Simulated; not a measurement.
**NbSeN (P4/nmm): scan of the energy under strain from a Python script**

What does a strain cost in NbSeN (P4/nmm)? Wanted for NbSeN (P4/nmm): a scan of the energy under strain.

Computed with the Python package of the program. Level of theory: DFT PBEsol, plane waves, PAW.

### Step 1. Starting point

It takes space group P4/nmm (No. 129, tetragonal). Conventional cell: a = 3.672 Å, b = 3.672 Å, c = 6.378 Å, α = 90.00°, β = 90.00°, γ = 90.00°. Nb (site symmetry 4mm) is surrounded by 4 N at 2.14 Å and 5 Se at 2.84 to 2.92 Å. Se (site symmetry 4mm) has 5 Nb at 2.84 to 2.92 Å in its first shell of neighbours. Around N (site symmetry -4m2) lie 4 Nb at 2.14 Å.

The script holds or builds the structure itself.

### Step 2. Script

nbsen.py

```python
# -*- coding: utf-8 -*-
'''Energy of NbSeN under shear strain, ions carried with the cell.'''

import warnings

import dft as az
import numpy as np

vectors0 = np.array([
    [3.672498, 0.0, 0.0],
    [0.0, 3.672498, 0.0],
    [0.0, 0.0, 6.378164],
])
sites = [
    ('Nb', [0.5, 0.0, 0.173029]),
    ('Nb', [0.0, 0.5, 0.826971]),
    ('Se', [0.5, 0.0, 0.618524]),
    ('Se', [0.0, 0.5, 0.381476]),
    ('N', [0.5, 0.5, 0.0]),
    ('N', [0.0, 0.0, 0.0]),
]


def build(cell):
    crystal = az.Crystal(lattice=az.Lattice.of(cell))
    for symbol, position in sites:
        crystal = crystal.atom(symbol, position)
    return crystal

warnings.simplefilter('ignore', az.DeckWarning)

# clamped ions: the fractional positions stay as typed
values = np.linspace(-0.03, 0.03, 5)
energies = []
for d in values:
    strain = np.array([[0, d / 2, 0], [d / 2, 0, 0], [0, 0, 0]])
    cell = vectors0 @ (np.eye(3) + strain)
    base = (
        build(cell).calculation()
        .functional('PBEsol')
        .basis(16 * az.Ha)
        .scf(tolerance=1e-07, extra_bands=2, self_checks='low')
        .occupations('fermi_dirac', width=0.05)
        .kpoints(5, 5, 3)
    )
    r = base.run().report
    energies.append(r['free_energy_ev'] / len(sites))
    print(f'd = {d:+.4f}  F = {energies[-1]:.5f} eV/atom')
energies = np.array(energies)

for value, e in zip(values, energies):
    print(f'strain {value:7.3f}   E - Emin = {1000 * (e - energies.min()):9.3f} meV/atom')
curvature = 2 * np.polyfit(values, energies, 3)[1]
volume = abs(np.linalg.det(vectors0)) / len(sites)
print(f'd2E/dd2 over the volume: {curvature / volume * 160.21766:.1f} GPa')
```

### Step 3. The calls as engine input

The engine receives this input (first run):

```yaml
crystal:
  lattice:
    - [3.672498, -0.05508747, 0.0]
    - [-0.05508747, 3.672498, 0.0]
    - [0.0, 0.0, 6.378164]
  atoms:
    - { symbol: Nb, position: [0.5, 0.0, 0.173029] }
    - { symbol: Nb, position: [0.0, 0.5, 0.826971] }
    - { symbol: Se, position: [0.5, 0.0, 0.618524] }
    - { symbol: Se, position: [0.0, 0.5, 0.381476] }
    - { symbol: "N", position: [0.5, 0.5, 0.0] }
    - { symbol: "N", position: [0.0, 0.0, 0.0] }
basis:
  ecutwfc: 435.382179935808
kpoints:
  mp_grid:
    grid: [5, 5, 3]
hamiltonian:
  xc: pbesol
scf:
  n_extra_bands: 2
  self_checks: low
  convergence:
    dr2_threshold: 1.0e-07
  occupations:
    method: fermi_dirac
    width: 0.05
```

### Step 4. Launch

On the command line:

```
> python nbsen.py
```

What it wrote:

```text
d = -0.0300  F = -3433.48474 eV/atom
d = -0.0150  F = -3433.48691 eV/atom
d = +0.0000  F = -3433.48762 eV/atom
d = +0.0150  F = -3433.48691 eV/atom
d = +0.0300  F = -3433.48474 eV/atom
strain  -0.030   E - Emin =     2.887 meV/atom
strain  -0.015   E - Emin =     0.710 meV/atom
strain   0.000   E - Emin =     0.000 meV/atom
strain   0.015   E - Emin =     0.710 meV/atom
strain   0.030   E - Emin =     2.887 meV/atom
d2E/dd2 over the volume: 71.8 GPa
```

Run time: 16 s. Hardware: 1 thread of Arm Neoverse V2, shared host; peak memory 0.43 GiB.

### Step 5. Inputs of later runs

The engine's inputs for some of the other runs:

Run 2, against run 1:

```diff
@@ -3,2 +3,2 @@
-    - [3.672498, -0.05508747, 0.0]
-    - [-0.05508747, 3.672498, 0.0]
+    - [3.672498, -0.027543735, 0.0]
+    - [-0.027543735, 3.672498, 0.0]
```

Run 3, against run 1:

```diff
@@ -3,2 +3,2 @@
-    - [3.672498, -0.05508747, 0.0]
-    - [-0.05508747, 3.672498, 0.0]
+    - [3.672498, 0.0, 0.0]
+    - [0.0, 3.672498, 0.0]
```

Run 5, against run 1:

```diff
@@ -3,2 +3,2 @@
-    - [3.672498, -0.05508747, 0.0]
-    - [-0.05508747, 3.672498, 0.0]
+    - [3.672498, 0.05508747, 0.0]
+    - [0.05508747, 3.672498, 0.0]
```

### Step 6. The runs side by side

One row for each of the 5 runs:

```
run  strain  energy from run 3 (meV/atom)  SCF cycles  CPU time (s)
  1  -0.030                          2.89           8           3.2
  2  -0.015                          0.71           8             3
  3   0.000                          0.00           8           2.1
  4   0.015                          0.71           8             3
  5   0.030                          2.89           8             3
```

Energies are free energies F = E - TS of the smeared occupations. 

### Step 7. Outcome

| quantity | value |
| --- | --- |
| curvature under the strain | 71.8 GPa |
| runs compared | 5 |
| range of energy | 2.89 meV/atom |
| lowest point, strain | 0.000 |

**Reading.** Against the unstrained cell the energy per atom changes by +2.89 meV at one end of the scan and +2.89 meV at the other, and its second derivative over the volume is 71.8 GPa. The run is spin-unpolarised. The mesh is modest for a metal, so energies can be off by several to tens of meV an atom and pressures by half a GPa or more; differences at equal mesh fare better. The curvature belongs to this strain pattern and to the cell's stress; it equals a single elastic constant only for simple patterns. In a metal a curvature from energy changes of a few meV or less hangs on mesh and smearing, in size and even in sign. This cell is a computed structure, which may not be the phase found in nature. The ions keep their fractional positions (clamped ions).
